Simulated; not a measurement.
# YAs2O5: one candidate of a structure search

The task: take a trial cell of YAs2O5 to zero force and stress.

Computed with an electronic-structure code (DFT PBE, scalar-relativistic, plane waves, PAW, unless a step's input says otherwise).

### 1 The structure to begin with

The structure is trigonal, space group P-3m1 (No. 164). Conventional cell: a = 5.971 Å, b = 5.971 Å, c = 3.593 Å, α = 90.00°, β = 90.00°, γ = 120.00°. Y (site symmetry -3m) is surrounded by 18 O at 3.47 to 3.48 Å and 2 Y at 3.59 Å and 12 As at 3.89 Å. Around O (site symmetry 3m) lie 1 As at 1.45 Å. O (site symmetry 2/m) is surrounded by 2 As at 1.72 Å.

Coordinates:

```
Y As O
1.0
     5.97087    0.00000    0.00000
    -2.98543    5.17092    0.00000
     0.00000    0.00000    3.59318
Y As O
1 2 5
Direct
  0.00000 0.00000 0.00000
  0.33333 0.66667 0.50000
  0.66667 0.33333 0.50000
  0.33333 0.66667 0.90259
  0.00000 0.50000 0.50000
  0.50000 0.50000 0.50000
  0.50000 0.00000 0.50000
  0.66667 0.33333 0.09741
```

Recipe of the guess: 5-connected net, bridging atoms on its edges, bridges bent, guests in its cages (P-3m1, No. 164). Its size is a rough estimate.

### 2 Probe: one point on a coarse mesh

Contents of input.yaml:

```yaml
crystal:
  lattice:
    - [5.97086961, 0.0, 0.0]
    - [-2.98543481, 5.17092477, 0.0]
    - [0.0, 0.0, 3.59318105]
  atoms:
    - { symbol: "Y", position: [0.0, 0.0, 0.0] }
    - { symbol: As, position: [0.33333333, 0.66666667, 0.5] }
    - { symbol: As, position: [0.66666667, 0.33333333, 0.5] }
    - { symbol: O, position: [0.33333333, 0.66666667, 0.90259327] }
    - { symbol: O, position: [0.0, 0.5, 0.5] }
    - { symbol: O, position: [0.5, 0.5, 0.5] }
    - { symbol: O, position: [0.5, 0.0, 0.5] }
    - { symbol: O, position: [0.66666667, 0.33333333, 0.09740673] }
basis:
  ecutwfc: 420
kpoints:
  mp_grid: { grid: [3, 3, 6] }
hamiltonian:
  xc: pbe
scf:
  occupations: { method: gaussian, width: 0.1 }
  lower_state_search: "off"
output:
  forces: true
  stress: true
  eigenvalues: true
```

Launch:

```console
dft run input.yaml --threads 1 --pin off --max-ram 2560MiB --backend cpu --events-out ev --progress --plain --runs-dir out
```

The log of the run, cut to the lines that bear on the results:

```text
[...]
SCF converged after 7 iterations
Free energy (F): -16384.350755 eV
[...]
E sigma→0 (E₀):  -16384.342589 eV
Entropy (-TS):   -0.016332 eV (-2.041 meV/atom)
Fermi energy:    10.600411 eV
[...]
--- Forces (eV/Å), atoms counted from 1 ---
  atom   1  Y      0.00000000     0.00000000    -0.00000000
  atom   2  As    -0.00000000    -0.00000000   -14.73833252
  atom   3  As     0.00000000     0.00000000    14.73833252
  atom   4  O      0.00000000     0.00000000    19.80782955
  atom   5  O     -0.00000000     0.00000000    -0.00000000
  atom   6  O     -0.00000000     0.00000000     0.00000000
  atom   7  O     -0.00000000     0.00000000     0.00000000
  atom   8  O     -0.00000000    -0.00000000   -19.80782955
[...]
--- Stress (GPa, compression-positive) ---
       27.339693       0.000000       0.000000
        0.000000      27.339693       0.000000
        0.000000       0.000000      86.749075
  P = ⅓ Tr σ = 47.1428 GPa (471.428 kbar)
--- Band table (eV; the first three rows and the last of 14) ---
[...]
```

It took 2.9 s on 1 thread of Intel Xeon Platinum 8488C (Sapphire Rapids), shared host; peak memory 0.44 GiB.

The probe gives pressure 47.1 GPa, largest force 19.81 eV/Å, gap on this mesh none (metal). A guess like this is first relaxed loosely on the coarse mesh.

### 3 Coarse relaxation

Changes to input.yaml since step 2:

```diff
@@ -27 +27,6 @@
   eigenvalues: true
+relax:
+  adjacent_minimum: "off"
+  f_tol: 0.04
+  max_steps: 70
+  cell: { stress_tol: 0.4 }
```

Launch:

```console
dft run input.yaml --threads 1 --pin off --max-ram 2560MiB --backend cpu --events-out ev --progress --plain --runs-dir out
```

The log of the run:

```text
Warning: RAYON_NUM_THREADS=1 ignored (pool sized by the plan → 1); use --threads N
Engine: dft, x86_64-unknown-linux-gnu
Pseudopotentials: kind: paw
Pseudopotential: Y, paw, valence charge 11, recommended cutoff 420 eV (normal), Y.paw
Pseudopotential: As, paw, valence charge 15, recommended cutoff 420 eV (normal), As.paw
Pseudopotential: O, paw, valence charge 6, recommended cutoff 420 eV (normal), O.paw
Functional definition: PBE
  parameter kappa = 0.804
  parameter beta = 0.06672455060314922
  exchange = pbe_x(kappa = kappa, mu = beta*pi^2/3)
  correlation = pbe_c(beta = beta)
Crystal: 8 atoms, lattice volume = 110.939 Å³
Basis set: ecut = 420 eV, 2125 PW (Γ), exchange–correlation on 80×80×50 points (8 copies of the dense FFT grid, shifted against one another)
Bands: 44, of which v1, the nominal top of the filled ones, is band 36 counted from 1 (35 counted from 0)
Symmetry: 12 space group operations
Space group: P-3m1 (ITA 164), of the structure as read, at distance tolerance 4.8e-5 Å
k-points: 14 of 54
Non-local potential: Y, projectors of the file, l = 0: 3, l = 1: 2, l = 2: 2, l = 3: 1
Non-local potential: As, projectors of the file, l = 0: 2, l = 1: 2, l = 2: 3, l = 3: 1
Non-local potential: O, projectors of the file, l = 0: 2, l = 1: 2, l = 2: 1
PAW form: soft (Blöchl's): semilocal exchange-correlation on the pseudo side does not see the compensation charge
PAW one-centre angular grid: Y, 590 points (default); XC on 64 Gauss nodes
PAW one-centre angular grid: As, 590 points (default); XC on 64 Gauss nodes
PAW one-centre angular grid: O, 110 points (default); XC on 64 Gauss nodes
Initial density: superposition of atomic densities (neutral atoms: chi_scale 0, normalization atom), corrected by the library's trained network
Initial wavefunctions: pseudopotential atomic-orbital guess
Functional: x = pbe(κ = 0.804, μ = 0.2195149727645171), c = pbe(β = 0.06672455060314922)
SCF iter   1: F=—  HF=-16384.349826 eV  |F-HF|=—  |Δ(HF+E_count)|=         —  Δρ=7.64e-3  dr2=6.74e-2  ethr=1.77e-3  ⟨swp⟩=6.3  Hψ=2564  notcnv=0
preconditioner: auto → LDOS  [metal: Δε(μ)=0.037 eV  Ē_g=10.387 eV  σ=0.100 eV  W_gap=0.20  n_scr=32 (ndim 8)  ℏωp=22.0 eV  f_vac=0.024  D(μ)=3.59/eV (n_scr^D=26)  β→1.0]
SCF iter   2: F=—  HF=-16384.351313 eV  |F-HF|=—  |Δ(HF+E_count)|=   1.49e-3  Δρ=2.95e-3  dr2=7.31e-3  ethr=9.49e-5  ⟨swp⟩=2.1  Hψ=1055  notcnv=0  defer=25
SCF iter   3: F=—  HF=-16384.350698 eV  |F-HF|=—  |Δ(HF+E_count)|=   6.15e-4  Δρ=1.08e-3  dr2=8.81e-4  ethr=1.03e-5  ⟨swp⟩=2.0  Hψ=898  notcnv=0  defer=25
SCF iter   4: F=—  HF=-16384.350536 eV  |F-HF|=—  |Δ(HF+E_count)|=   1.61e-4  Δρ=2.57e-4  dr2=5.54e-5  ethr=1.24e-6  ⟨swp⟩=2.1  Hψ=1048  notcnv=0  defer=25
SCF iter   5: F=—  HF=-16384.350759 eV  |F-HF|=—  |Δ(HF+E_count)|=   2.22e-4  Δρ=8.25e-5  dr2=7.62e-6  ethr=7.80e-8  ⟨swp⟩=2.0  Hψ=1072  notcnv=0  defer=25
SCF iter   6: F=—  HF=-16384.350755 eV  |F-HF|=—  |Δ(HF+E_count)|=   3.27e-6  Δρ=1.93e-5  dr2=3.37e-7  ethr=1.07e-8  ⟨swp⟩=2.0  Hψ=1075  notcnv=0  defer=25
SCF iter   7: F=-16384.350755 eV  HF=-16384.350755 eV  |F-HF|=1.59e-8  |Δ(HF+E_count)|=   2.01e-8  Δρ=5.31e-6  dr2=2.81e-8  ethr=1.41e-10  ⟨swp⟩=9.6  Hψ=2600  notcnv=0
SCF 1 converged in 7 iterations: F = -16384.350755 eV  dr2 = 2.81e-8
relax step   1: F+E_penalty+E_count = -16384.35075531 eV  Δ(F+E_penalty+E_count) = +0.000e0 eV  max|allowed force component| = 1.981e1 eV/Å  Δτ_max = 0.0000 Å  P = +47.143 GPa  Ω = 110.939 Å³  (7 SCF iters, dr2 threshold 1.00e-7 eV, accepted)
[... from here on, the SCF cycles and remarks between the steps are left out, and one step in 2 is shown ...]
relax step   2: F+E_penalty+E_count = -16389.21271108 eV  Δ(F+E_penalty+E_count) = -4.862e0 eV  max|allowed force component| = 6.694e0 eV/Å  Δτ_max = 0.1949 Å  P = +17.450 GPa  Ω = 121.020 Å³  energy of the carried Pulay correction = -3.039e-2 eV  (7 SCF iters, dr2 threshold 8.00e-7 eV, accepted)
relax step   4: F+E_penalty+E_count = -16390.46586688 eV  Δ(F+E_penalty+E_count) = -1.599e-1 eV  max|allowed force component| = 5.725e-1 eV/Å  Δτ_max = 0.0350 Å  P = +0.612 GPa  Ω = 132.804 Å³  energy of the carried Pulay correction = -6.274e-2 eV  (7 SCF iters, dr2 threshold 8.00e-7 eV, accepted)
relax step   6: F+E_penalty+E_count = -16390.49201381 eV  Δ(F+E_penalty+E_count) = -5.851e-3 eV  max|allowed force component| = 5.509e-2 eV/Å  Δτ_max = 0.0092 Å  P = -0.137 GPa  Ω = 133.596 Å³  energy of the carried Pulay correction = -6.480e-2 eV  (5 SCF iters, dr2 threshold 8.00e-7 eV, accepted)
relax step   8: F+E_penalty+E_count = -16390.50478821 eV  Δ(F+E_penalty+E_count) = -5.323e-3 eV  max|allowed force component| = 1.251e-2 eV/Å  Δτ_max = 0.0058 Å  P = +0.022 GPa  Ω = 134.699 Å³  energy of the carried Pulay correction = -6.765e-2 eV  (5 SCF iters, dr2 threshold 8.00e-7 eV, accepted)
relax step  10: F+E_penalty+E_count = -16391.00275568 eV  Δ(F+E_penalty+E_count) = -1.643e-1 eV  max|allowed force component| = 1.581e-1 eV/Å  Δτ_max = 0.0568 Å  P = +2.068 GPa  Ω = 138.013 Å³  energy of the carried Pulay correction = -1.045e-2 eV  (7 SCF iters, dr2 threshold 8.00e-7 eV, accepted)
relax step  12: F+E_penalty+E_count = -16391.10193601 eV  Δ(F+E_penalty+E_count) = -1.658e-2 eV  max|allowed force component| = 2.030e-1 eV/Å  Δτ_max = 0.0132 Å  P = -0.638 GPa  Ω = 145.427 Å³  energy of the carried Pulay correction = -4.167e-2 eV  (8 SCF iters, dr2 threshold 8.00e-7 eV, accepted)
relax step  14: F+E_penalty+E_count = -16391.21915138 eV  Δ(F+E_penalty+E_count) = -1.080e-1 eV  max|allowed force component| = 5.534e-2 eV/Å  Δτ_max = 0.0000 Å  P = +0.563 GPa  Ω = 144.297 Å³  stress off target by 1.90e0 GPa  SCF on the basis re-selected at this cell (its energy is not comparable with the rows above)  (7 SCF iters)
relax step  16: F+E_penalty+E_count = -16391.26540897 eV  Δ(F+E_penalty+E_count) = -2.077e-2 eV  max|allowed force component| = 5.103e-1 eV/Å  Δτ_max = 0.0639 Å  P = -0.642 GPa  Ω = 147.622 Å³  energy of the carried Pulay correction = -9.514e-3 eV  (8 SCF iters, dr2 threshold 8.00e-7 eV, accepted)
relax step  18: F+E_penalty+E_count = -16391.28376079 eV  Δ(F+E_penalty+E_count) = -1.332e-3 eV  max|allowed force component| = 1.368e-2 eV/Å  Δτ_max = 0.0032 Å  P = -0.049 GPa  Ω = 147.000 Å³  energy of the carried Pulay correction = -7.690e-3 eV  (6 SCF iters, dr2 threshold 2.85e-7 eV, accepted)
relax step  20: F+E_penalty+E_count = -16391.32415955 eV  Δ(F+E_penalty+E_count) = -3.689e-2 eV  max|allowed force component| = 4.970e-3 eV/Å  Δτ_max = 0.0000 Å  P = +0.219 GPa  Ω = 146.432 Å³  stress off target by 9.29e-1 GPa  SCF on the basis re-selected at this cell (its energy is not comparable with the rows above)  (7 SCF iters)
relax step  22: F+E_penalty+E_count = -16391.39699426 eV  Δ(F+E_penalty+E_count) = -3.974e-2 eV  max|allowed force component| = 2.796e-1 eV/Å  Δτ_max = 0.0363 Å  P = -0.154 GPa  Ω = 143.594 Å³  energy of the carried Pulay correction = +6.864e-3 eV  (8 SCF iters, dr2 threshold 8.00e-7 eV, accepted)
relax step  24: F+E_penalty+E_count = -16391.38496735 eV  Δ(F+E_penalty+E_count) = +5.402e-2 eV  max|allowed force component| = 9.946e-1 eV/Å  Δτ_max = 0.0366 Å  P = +2.772 GPa  Ω = 135.473 Å³  energy of the carried Pulay correction = +2.105e-2 eV  (8 SCF iters, dr2 threshold 8.00e-7 eV, rejected (line search))
relax step  26: F+E_penalty+E_count = -16391.44854237 eV  Δ(F+E_penalty+E_count) = -4.106e-3 eV  max|allowed force component| = 9.566e-2 eV/Å  Δτ_max = 0.0198 Å  P = +0.144 GPa  Ω = 138.393 Å³  energy of the carried Pulay correction = +1.672e-2 eV  (7 SCF iters, dr2 threshold 8.00e-7 eV, accepted)
relax step  28: F+E_penalty+E_count = -16391.45004849 eV  Δ(F+E_penalty+E_count) = -1.506e-3 eV  max|allowed force component| = 2.086e-3 eV/Å  Δτ_max = 0.0072 Å  P = +0.003 GPa  Ω = 137.868 Å³  energy of the carried Pulay correction = +1.754e-2 eV  (9 SCF iters, accepted)
relax step  30: F+E_penalty+E_count = -16391.51340352 eV  Δ(F+E_penalty+E_count) = -1.327e-2 eV  max|allowed force component| = 8.378e-2 eV/Å  Δτ_max = 0.0123 Å  P = +0.394 GPa  Ω = 138.601 Å³  energy of the carried Pulay correction = -1.741e-3 eV  (7 SCF iters, dr2 threshold 8.00e-7 eV, accepted)
relax step  32: F+E_penalty+E_count = -16391.53508345 eV  Δ(F+E_penalty+E_count) = -1.033e-2 eV  max|allowed force component| = 5.173e-2 eV/Å  Δτ_max = 0.0247 Å  P = +0.150 GPa  Ω = 141.408 Å³  energy of the carried Pulay correction = -8.337e-3 eV  (8 SCF iters, dr2 threshold 8.00e-7 eV, accepted)
relax step  34: F+E_penalty+E_count = -16391.53365490 eV  Δ(F+E_penalty+E_count) = -3.508e-3 eV  max|allowed force component| = 2.470e-2 eV/Å  Δτ_max = 0.0049 Å  P = +0.019 GPa  Ω = 142.853 Å³  energy of the carried Pulay correction = -1.184e-2 eV  (6 SCF iters, dr2 threshold 4.62e-7 eV, accepted)
relax step  36: F+E_penalty+E_count = -16391.57821759 eV  Δ(F+E_penalty+E_count) = -1.143e-2 eV  max|allowed force component| = 8.623e-2 eV/Å  Δτ_max = 0.0380 Å  P = +0.365 GPa  Ω = 145.295 Å³  energy of the carried Pulay correction = -6.350e-3 eV  (8 SCF iters, dr2 threshold 8.00e-7 eV, accepted)
relax step  38: F+E_penalty+E_count = -16391.57708293 eV  Δ(F+E_penalty+E_count) = +1.256e-3 eV  max|allowed force component| = 1.599e-1 eV/Å  Δτ_max = 0.0190 Å  P = +0.370 GPa  Ω = 147.685 Å³  energy of the carried Pulay correction = -1.330e-2 eV  (7 SCF iters, dr2 threshold 8.00e-7 eV, rejected (line search))
relax step  40: F+E_penalty+E_count = -16391.60453968 eV  Δ(F+E_penalty+E_count) = -2.399e-2 eV  max|allowed force component| = 5.619e-3 eV/Å  Δτ_max = 0.0000 Å  P = +0.141 GPa  Ω = 147.236 Å³  stress off target by 5.46e-1 GPa  SCF on the basis re-selected at this cell (its energy is not comparable with the rows above)  (7 SCF iters)
relax step  42: F+E_penalty+E_count = -16391.60934701 eV  Δ(F+E_penalty+E_count) = -3.186e-4 eV  max|allowed force component| = 1.730e-2 eV/Å  Δτ_max = 0.0199 Å  P = +0.083 GPa  Ω = 149.305 Å³  energy of the carried Pulay correction = -4.638e-3 eV  (10 SCF iters, accepted)
relax step  43: F+E_penalty+E_count = -16391.61851819 eV  Δ(F+E_penalty+E_count) = -9.171e-3 eV  max|allowed force component| = 1.853e-2 eV/Å  Δτ_max = 0.0000 Å  P = +0.121 GPa  Ω = 149.305 Å³  stress off target by 3.24e-1 GPa  SCF on the basis re-selected at this cell (its energy is not comparable with the rows above)  (7 SCF iters)
[... 1 line left out ...]
SCF converged after 7 iterations
Free energy (F): -16391.618518 eV
Harris-Foulkes:  -16391.618518 eV  (|F-HF|=7.68e-10)
Internal energy: -16391.580651 eV  (E = F + TS)
E sigma→0 (E₀):  -16391.599585 eV
Entropy (-TS):   -0.037867 eV (-4.733 meV/atom)
Fermi energy:    6.521033 eV
--- Per-component energies (eV) ---
  E_band       = -899.473021
  E_kinetic    = 1374.669363
  E_local      = -8163.939345  (includes V_loc(G=0)·N_el)
  E_nonlocal   = -1043.358335
  E_hartree    = 3764.603004
  E_xc         = -694.435337
  E_vxc        = -819.930718  (∫ρ·V_xc dr)
  E_paw        = -7290.770390  (= ΣΔE_a)
  E_vpaw       = 223.868772  (= ΣTr[D̂ρ^β])
  E_aug_tail   = 0.012020  (compensation charges beyond the density's cutoff)
  E_ewald      = -4338.361632
  E_smearing   = -0.037867  (= −TS)
  E_closure    = -0.000000  (closes the sum)
  Σ components = -16391.618518   (vs F -16391.618518, Δ=0.00e0)
--- Forces (eV/Å), atoms counted from 1 ---
  atom   1  Y      0.00000000    -0.00000000     0.00000000
  atom   2  As    -0.00000000     0.00000000    -0.01350489
  atom   3  As     0.00000000    -0.00000000     0.01350489
  atom   4  O     -0.00000000     0.00000000     0.01852641
  atom   5  O      0.00000000     0.00000000     0.00000000
  atom   6  O      0.00000000     0.00000000     0.00000000
  atom   7  O     -0.00000000     0.00000000     0.00000000
  atom   8  O      0.00000000    -0.00000000    -0.01852641
  max |Σ_I F_I| component: 9.25e-18 eV/Å
--- Stress (GPa, compression-positive) ---
        0.019215       0.000000      -0.000000
        0.000000       0.019215       0.000000
       -0.000000       0.000000       0.323894
  P = ⅓ Tr σ = 0.1208 GPa (1.208 kbar)
--- Band table (eV; the first three rows and the last of 14) ---
[... 4 lines left out ...]
--- Relaxed structure (36 steps of the walk, 33 accepted, 7 SCFs on fresh bases) ---
  F+E_penalty+E_count = -16391.61851819 eV   max|allowed force component| = 1.853e-2 eV/Å   (the final SCF, on the basis selected at the relaxed cell)
  cell:  # Å, volume = 149.3050 Å³
    - [5.1309791664198725, 2.4806873581451425e-9, 7.532976599824229e-17]
    - [-2.565489585358274, 4.443558303167968, 7.532976587208017e-17]
    - [4.5332339341913805e-17, 7.851791496614821e-17, 6.548519181212602]
  atoms:
    - { symbol: Y, position: [3.70490155445663e-33, -5.157610699768618e-35, 1.0560858333869e-18] }
    - { symbol: As, position: [0.33333333333333326, 0.6666666666666665, 0.649849713207835] }
    - { symbol: As, position: [0.6666666666666666, 0.33333333333333337, 0.35015028679216526] }
    - { symbol: O, position: [0.33333333333333326, 0.6666666666666665, 0.9390370125309709] }
    - { symbol: O, position: [-8.8350269771604e-18, 0.49999999999999994, 0.5000000000000001] }
    - { symbol: O, position: [0.5, 0.5, 0.5000000000000001] }
    - { symbol: O, position: [0.5, -2.995901125034964e-26, 0.5000000000000001] }
    - { symbol: O, position: [0.6666666666666666, 0.33333333333333337, 0.06096298746902927] }
```

Run time: 2.8 min. Hardware: 1 thread of Intel Xeon Platinum 8488C (Sapphire Rapids), shared host; peak memory 0.51 GiB.

Relaxation path:

```
step  E - E(step 1) (eV/cell)  largest force component (eV/Å)  pressure (GPa)  volume (Å³)
   1                   0.0000                         19.8078           47.14       110.94
   2                  -4.8620                          6.6941           17.45       121.02
   3                  -5.9552                          2.1817            5.22       128.78
   4                  -6.1151                          0.5725            0.61       132.80
   5                  -6.1354                          0.0754           -0.21       133.49
   6                  -6.1413                          0.0551           -0.14       133.60
   7                  -6.1487                          0.2929            0.13       134.50
   8                  -6.1540                          0.0125            0.02       134.70
   9                  -6.4877                          0.0916            2.96       134.70
  10                  -6.6520                          0.1581            2.07       138.01
  11                  -6.7346                          0.5077            0.75       142.91
  12                  -6.7512                          0.2030           -0.64       145.43
  13                  -6.7604                          0.0218            0.00       144.30
  14                  -6.8684                          0.0553            0.56       144.30
  15                  -6.8939                          0.0985            0.45       146.29
  16                  -6.9147                          0.5103           -0.64       147.62
  17                  -6.9317                          0.0675            0.01       147.13
  18                  -6.9330                          0.0137           -0.05       147.00
  19                  -6.9365                          0.0094           -0.05       146.43
  20                  -6.9734                          0.0050            0.22       146.43
  21                  -7.0065                          0.1433           -0.02       145.94
  22                  -7.0462                          0.2796           -0.15       143.59
  23                  -7.0882                          0.4640           -0.38       138.80
  24                  -7.0342                          0.9946            2.77       135.47
  25                  -7.0937                          0.2615           -0.74       137.75
  26                  -7.0978                          0.0957            0.14       138.39
  27                  -7.0999                          0.0925            0.14       137.01
  28                  -7.0993                          0.0021            0.00       137.87
  29                  -7.1494                          0.0175            0.59       137.87
  30                  -7.1626                          0.0838            0.39       138.60
  31                  -7.1740                          0.0809            0.14       140.48
  32                  -7.1843                          0.0517            0.15       141.41
  33                  -7.1794                          0.0860           -0.17       143.83
  34                  -7.1829                          0.0247            0.02       142.85
  35                  -7.2160                          0.0370            0.36       142.85
  36                  -7.2275                          0.0862            0.36       145.29
  37                  -7.2276                          0.0796           -0.42       147.49
  38                  -7.2263                          0.1599            0.37       147.68
  39                  -7.2298                          0.0032            0.02       147.24
  40                  -7.2538                          0.0056            0.14       147.24
  41                  -7.2583                          0.0198            0.15       147.91
  42                  -7.2586                          0.0173            0.08       149.30
  43                  -7.2678                          0.0185            0.12       149.30
```

Step 1 is the start. Steps 9, 14, 20, 29, 35, 40, 43 each repeat the geometry before them on a plane-wave basis chosen anew, so the energy can jump there without any move. Steps 24, 27, 38 were tried and not accepted. The walk judges its steps with a correction for the finite basis (Pulay term) that this column leaves out, so accepted steps can climb here and lower ones be refused.

|  | before | after | change |
| --- | --- | --- | --- |
| a (Å) | 5.971 | 5.131 | -14.1 % |
| b (Å) | 5.971 | 5.131 | -14.1 % |
| c (Å) | 3.593 | 6.549 | +82.2 % |
| volume (Å³/atom) | 13.87 | 18.66 | +34.6 % |
| shortest distance (Å) | 1.447 | 1.777 | +22.8 % |
| space group (0.01 Å) | P-3m1 | P-3m1 | same |


The run keeps the 12 symmetry operations of the start, so it could not have lowered the symmetry.

[end of part 1 of 2]
